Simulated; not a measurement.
# TaCl (septet): wB97M-V, B2PLYP, RPA-PBE over vertical spin and charge gaps, def2-SVP

Aim: run TaCl (septet) with these functionals over vertical spin and charge gaps, and hold them against the top wave-function level at the same points.

Computed with an electronic-structure code, Gaussian basis. Level: def2-SVP, all electrons in the functionals, frozen cores in the correlation of double hybrids and RPA.

The runs, in order: wB97M-V, B2PLYP, RPA-PBE, at charge 0, septet; charge 0, quintet; charge 0, nonet; charge 1, sextet; charge 1, octet.

21 further runs of the same task are left out: 8 for a known fault of the program, 9 that didn't finish, 4 set aside as unsound or not needed.

**1. The system**

The geometry is a PBE0/def2-TZVP stationary point (not a proven minimum). No spin-orbit coupling is included. Elements past krypton take def2 core potentials.

2 atoms, charge 0, spin multiplicity 7.

Atoms are counted from 1 here; the program's logs count them from 0.

Bond lengths: Ta1–Cl2 2.875 Å.

As a file:

```xyz
2
ClTa
Ta    0.00000    0.00000    0.00000
Cl    0.00000    0.00000    2.87520
```

No dispersion term is added; wB97M-V holds VV10 nonlocal correlation.

The geometry shown and the zero of energy belong to the point charge 0, septet. The yardstick, UCCSD(T), and other wave-function levels (R restricted, U unrestricted, valence and pair active spaces) come from earlier runs.

**2. wB97M-V, charge 0, septet**

in.yaml

```yaml
crystal:
  periodic: [false, false, false]
  atoms:
    - {symbol: Ta, position_ang: [0.000000, 0.000000, 0.000000]}
    - {symbol: Cl, position_ang: [0.000000, 0.000000, 2.875200]}
basis:
  gaussian: {orbitals: def2-SVP}
magnetization: {spin_polarized: true, initial_magnetization: 6}
hamiltonian: {xc: {name: wB97M-V}}
output: {forces: true, orbitals: {seedname: orbitals}}
```

On the command line:

```
> dft run in.yaml --threads 1 --pin off --events-out ev --progress --plain --max-ram 2393MiB
```

Output, shortened:

```text
Functional definition: wB97M-V
  name "wB97M-V"
  cite "Mardirossian & Head-Gordon, J. Chem. Phys. 144, 214110 (2016) doi:10.1063/1.4952647"
  cite "Becke, J. Chem. Phys. 107, 8554 (1997) doi:10.1063/1.475007"
  cite "Vydrov & Van Voorhis, J. Chem. Phys. 133, 244103 (2010) doi:10.1063/1.3521275"
  # Of w^i u^j: cxij and so on, Table III.
[...]
  gx(w, u) = 1 - cx + cx01*u + cx10*w
  gss(w, u) = css00 + css04*u^4 + css10*w + css20*w^2 + css43*w^4*u^3
  gos(w, u) = cos00 + cos10*w + (cos20 + cos21*u)*w^2 + (cos60 + cos61*u)*w^6
[...]
      + integral(e_c_pw_mod_opposite_spin*gos(b97_w_opposite, b97_u_opposite)) + vv10(b, c)
475 factors; integrals over basis functions are off by at most 5.8e-4 eV
112 factors; integrals over basis functions are off by at most 1.6e-4 eV
[...]
mean field -14059.87823121 eV, -516.6909948693 hartree, gradient 1.4e-5 eV, S^2 12.003089; 4 other end points of the search recorded, 0 dependent functions left out
[...]
reference -14059.87826729 eV, -516.6909961952 hartree; 18, 12 occupied and 32, 38 virtual orbitals, 475 factors
Total energy: -14059.87826729 eV, -516.6909961952 hartree
Atom 0 at     0.000000     0.000000     0.000000 Å, force    -0.000000     0.000000    -0.182787 eV/Å
Atom 1 at     0.000000     0.000000     2.875200 Å, force     0.000000    -0.000000     0.182787 eV/Å
Dipole moment:     0.000000     0.000000     0.439515 e Å
```

It took 25 s on 1 thread of Arm Neoverse V2, shared host; peak memory 0.26 GiB.

From the report: ⟨S²⟩ of the determinant 12.003 (pure septet: 12.00).

**3. wB97M-V, charge 0, quintet**

in.yaml

```yaml
crystal:
  periodic: [false, false, false]
  atoms:
    - {symbol: Ta, position_ang: [0.000000, 0.000000, 0.000000]}
    - {symbol: Cl, position_ang: [0.000000, 0.000000, 2.875200]}
basis:
  gaussian: {orbitals: def2-SVP}
magnetization: {spin_polarized: true, initial_magnetization: 4}
hamiltonian: {xc: {name: wB97M-V}}
output: {orbitals: {seedname: orbitals}}
```

Launched as before.

Output, shortened:

```text
Functional definition: wB97M-V
  name "wB97M-V"
  cite "Mardirossian & Head-Gordon, J. Chem. Phys. 144, 214110 (2016) doi:10.1063/1.4952647"
  cite "Becke, J. Chem. Phys. 107, 8554 (1997) doi:10.1063/1.475007"
  cite "Vydrov & Van Voorhis, J. Chem. Phys. 133, 244103 (2010) doi:10.1063/1.3521275"
  # Of w^i u^j: cxij and so on, Table III.
[...]
  gx(w, u) = 1 - cx + cx01*u + cx10*w
  gss(w, u) = css00 + css04*u^4 + css10*w + css20*w^2 + css43*w^4*u^3
  gos(w, u) = cos00 + cos10*w + (cos20 + cos21*u)*w^2 + (cos60 + cos61*u)*w^6
[...]
      + integral(e_c_pw_mod_opposite_spin*gos(b97_w_opposite, b97_u_opposite)) + vv10(b, c)
475 factors; integrals over basis functions are off by at most 5.8e-4 eV
112 factors; integrals over basis functions are off by at most 1.6e-4 eV
[...]
mean field -14063.43300293 eV, -516.8216303203 hartree, gradient 1.0e-6 eV, S^2 6.004851; 5 other end points of the search recorded, 0 dependent functions left out
reference -14063.43303824 eV, -516.8216316180 hartree; 17, 13 occupied and 33, 37 virtual orbitals, 475 factors
Total energy: -14063.43303824 eV, -516.8216316180 hartree
```

Wall time 56 s (1 thread of Arm Neoverse V2, shared host); peak memory 0.27 GiB.

From the report: ⟨S²⟩ of the determinant 6.005 (pure quintet: 6.00).

From charge 0, septet: -343.0 kJ/mol.

**4. wB97M-V, charge 0, nonet**

Changes to in.yaml since step 3:

```diff
@@ -7,3 +7,3 @@
   gaussian: {orbitals: def2-SVP}
-magnetization: {spin_polarized: true, initial_magnetization: 4}
+magnetization: {spin_polarized: true, initial_magnetization: 8}
 hamiltonian: {xc: {name: wB97M-V}}
```

The command is unchanged.

Output, shortened:

```text
Functional definition: wB97M-V
  name "wB97M-V"
  cite "Mardirossian & Head-Gordon, J. Chem. Phys. 144, 214110 (2016) doi:10.1063/1.4952647"
  cite "Becke, J. Chem. Phys. 107, 8554 (1997) doi:10.1063/1.475007"
  cite "Vydrov & Van Voorhis, J. Chem. Phys. 133, 244103 (2010) doi:10.1063/1.3521275"
  # Of w^i u^j: cxij and so on, Table III.
[...]
  gx(w, u) = 1 - cx + cx01*u + cx10*w
  gss(w, u) = css00 + css04*u^4 + css10*w + css20*w^2 + css43*w^4*u^3
  gos(w, u) = cos00 + cos10*w + (cos20 + cos21*u)*w^2 + (cos60 + cos61*u)*w^6
[...]
      + integral(e_c_pw_mod_opposite_spin*gos(b97_w_opposite, b97_u_opposite)) + vv10(b, c)
475 factors; integrals over basis functions are off by at most 5.8e-4 eV
112 factors; integrals over basis functions are off by at most 1.6e-4 eV
[...]
mean field -14050.34167432 eV, -516.3405328676 hartree, gradient 5.5e-6 eV, S^2 20.003382; 2 other end points of the search recorded, 0 dependent functions left out
reference -14050.34170830 eV, -516.3405341163 hartree; 19, 11 occupied and 31, 39 virtual orbitals, 475 factors
Total energy: -14050.34170830 eV, -516.3405341163 hartree
```

Run time: 23 s. Hardware: 1 thread of Arm Neoverse V2, shared host; peak memory 0.27 GiB.

From the report: ⟨S²⟩ of the determinant 20.003 (pure nonet: 20.00).

From charge 0, septet: +920.1 kJ/mol.

**5. wB97M-V, charge 1, sextet**

in.yaml

```yaml
crystal:
  periodic: [false, false, false]
  atoms:
    - {symbol: Ta, position_ang: [0.000000, 0.000000, 0.000000]}
    - {symbol: Cl, position_ang: [0.000000, 0.000000, 2.875200]}
basis:
  gaussian: {orbitals: def2-SVP}
total_charge: 1
magnetization: {spin_polarized: true, initial_magnetization: 5}
hamiltonian: {xc: {name: wB97M-V}}
output: {forces: true, orbitals: {seedname: orbitals}}
```

Launched as before.

Output, shortened:

```text
Functional definition: wB97M-V
  name "wB97M-V"
  cite "Mardirossian & Head-Gordon, J. Chem. Phys. 144, 214110 (2016) doi:10.1063/1.4952647"
  cite "Becke, J. Chem. Phys. 107, 8554 (1997) doi:10.1063/1.475007"
  cite "Vydrov & Van Voorhis, J. Chem. Phys. 133, 244103 (2010) doi:10.1063/1.3521275"
  # Of w^i u^j: cxij and so on, Table III.
[...]
  gx(w, u) = 1 - cx + cx01*u + cx10*w
  gss(w, u) = css00 + css04*u^4 + css10*w + css20*w^2 + css43*w^4*u^3
  gos(w, u) = cos00 + cos10*w + (cos20 + cos21*u)*w^2 + (cos60 + cos61*u)*w^6
[...]
      + integral(e_c_pw_mod_opposite_spin*gos(b97_w_opposite, b97_u_opposite)) + vv10(b, c)
475 factors; integrals over basis functions are off by at most 5.8e-4 eV
112 factors; integrals over basis functions are off by at most 1.6e-4 eV
[...]
mean field -14054.00732306 eV, -516.4752429742 hartree, gradient 2.4e-9 eV, S^2 8.752764; 5 other end points of the search recorded, 0 dependent functions left out
[...]
reference -14054.00736089 eV, -516.4752443645 hartree; 17, 12 occupied and 33, 38 virtual orbitals, 475 factors
Total energy: -14054.00736089 eV, -516.4752443645 hartree
Atom 0 at     0.000000     0.000000     0.000000 Å, force    -0.000000     0.000000     0.261794 eV/Å
Atom 1 at     0.000000     0.000000     2.875200 Å, force     0.000000    -0.000000    -0.261794 eV/Å
Dipole moment:     0.000000     0.000000    -0.001198 e Å
```

Run time: 1.8 min. Hardware: 1 thread of Arm Neoverse V2, shared host; peak memory 0.27 GiB.

From the report: ⟨S²⟩ of the determinant 8.753 (pure sextet: 8.75).

From charge 0, septet: +566.5 kJ/mol.

**6. wB97M-V, charge 1, octet**

Changes to in.yaml since step 5:

```diff
@@ -8,4 +8,4 @@
 total_charge: 1
-magnetization: {spin_polarized: true, initial_magnetization: 5}
+magnetization: {spin_polarized: true, initial_magnetization: 7}
 hamiltonian: {xc: {name: wB97M-V}}
-output: {forces: true, orbitals: {seedname: orbitals}}
+output: {orbitals: {seedname: orbitals}}
```

The command is unchanged.

Output, shortened:

```text
Functional definition: wB97M-V
  name "wB97M-V"
  cite "Mardirossian & Head-Gordon, J. Chem. Phys. 144, 214110 (2016) doi:10.1063/1.4952647"
  cite "Becke, J. Chem. Phys. 107, 8554 (1997) doi:10.1063/1.475007"
  cite "Vydrov & Van Voorhis, J. Chem. Phys. 133, 244103 (2010) doi:10.1063/1.3521275"
  # Of w^i u^j: cxij and so on, Table III.
[...]
  gx(w, u) = 1 - cx + cx01*u + cx10*w
  gss(w, u) = css00 + css04*u^4 + css10*w + css20*w^2 + css43*w^4*u^3
  gos(w, u) = cos00 + cos10*w + (cos20 + cos21*u)*w^2 + (cos60 + cos61*u)*w^6
[...]
      + integral(e_c_pw_mod_opposite_spin*gos(b97_w_opposite, b97_u_opposite)) + vv10(b, c)
475 factors; integrals over basis functions are off by at most 5.8e-4 eV
112 factors; integrals over basis functions are off by at most 1.6e-4 eV
[...]
mean field -14046.40334163 eV, -516.1958018107 hartree, gradient 1.5e-6 eV, S^2 15.753278; 6 other end points of the search recorded, 0 dependent functions left out
reference -14046.40338243 eV, -516.1958033103 hartree; 18, 11 occupied and 32, 39 virtual orbitals, 475 factors
Total energy: -14046.40338243 eV, -516.1958033103 hartree
```

It took 38 s on 1 thread of Arm Neoverse V2, shared host; peak memory 0.27 GiB.

From the report: ⟨S²⟩ of the determinant 15.753 (pure octet: 15.75).

From charge 0, septet: +1300.1 kJ/mol.

**7. B2PLYP, charge 0, septet**

in.yaml

```yaml
crystal:
  periodic: [false, false, false]
  atoms:
    - {symbol: Ta, position_ang: [0.000000, 0.000000, 0.000000]}
    - {symbol: Cl, position_ang: [0.000000, 0.000000, 2.875200]}
basis:
  gaussian: {orbitals: def2-SVP}
magnetization: {spin_polarized: true, initial_magnetization: 6}
hamiltonian: {xc: {name: B2PLYP}}
correlation: {electrons: outside_noble_gas}
```

Same command.

Output, shortened:

```text
Functional definition: B2PLYP
  name "B2PLYP"
  cite "Grimme, J. Chem. Phys. 124, 034108 (2006) doi:10.1063/1.2148954"
  cite "Becke, Phys. Rev. A 38, 3098 (1988) doi:10.1103/PhysRevA.38.3098"
  cite "Lee, Yang & Parr, Phys. Rev. B 37, 785 (1988) doi:10.1103/PhysRevB.37.785"
[...]
475 factors; integrals over basis functions are off by at most 5.8e-4 eV
[...]
mean field -14052.28084024 eV, -516.4117959007 hartree, gradient 3.9e-6 eV, S^2 12.004948; 6 other end points of the search recorded, 0 dependent functions left out
9 core orbitals not correlated: weight in the atoms' cores, before any rotation towards them, 1.000 or more for the frozen orbitals, at most 0.000 for the correlated occupied ones
reference -14052.28096328 eV, -516.4118004226 hartree; 9, 3 occupied and 32, 38 virtual orbitals, 475 factors
second order -5.05308365 eV of doubles, -0.00000000 eV of singles
Total energy: -14053.64529587 eV, -516.4619387203 hartree
```

Wall time 7.5 s (1 thread of Arm Neoverse V2, shared host).

From the report: ⟨S²⟩ of the determinant 12.005 (pure septet: 12.00).

**8. B2PLYP, charge 0, quintet**

Changes to in.yaml since step 7:

```diff
@@ -7,3 +7,3 @@
   gaussian: {orbitals: def2-SVP}
-magnetization: {spin_polarized: true, initial_magnetization: 6}
+magnetization: {spin_polarized: true, initial_magnetization: 4}
 hamiltonian: {xc: {name: B2PLYP}}
```

Same command.

Output, shortened:

```text
Functional definition: B2PLYP
  name "B2PLYP"
  cite "Grimme, J. Chem. Phys. 124, 034108 (2006) doi:10.1063/1.2148954"
  cite "Becke, Phys. Rev. A 38, 3098 (1988) doi:10.1103/PhysRevA.38.3098"
  cite "Lee, Yang & Parr, Phys. Rev. B 37, 785 (1988) doi:10.1103/PhysRevB.37.785"
[...]
475 factors; integrals over basis functions are off by at most 5.8e-4 eV
[...]
mean field -14055.64358620 eV, -516.5353745356 hartree, gradient 1.5e-8 eV, S^2 6.003860; 7 other end points of the search recorded, 0 dependent functions left out
9 core orbitals not correlated: weight in the atoms' cores, before any rotation towards them, 1.000 or more for the frozen orbitals, at most 0.000 for the correlated occupied ones
reference -14055.64370341 eV, -516.5353788430 hartree; 8, 4 occupied and 33, 37 virtual orbitals, 475 factors
second order -5.75024153 eV of doubles, -0.00000000 eV of singles
Total energy: -14057.19626863 eV, -516.5924345622 hartree
```

Wall time 17 s (1 thread of Arm Neoverse V2, shared host).

From the report: ⟨S²⟩ of the determinant 6.004 (pure quintet: 6.00).

From charge 0, septet: -342.6 kJ/mol.

(Continued in part 2 of 2.)
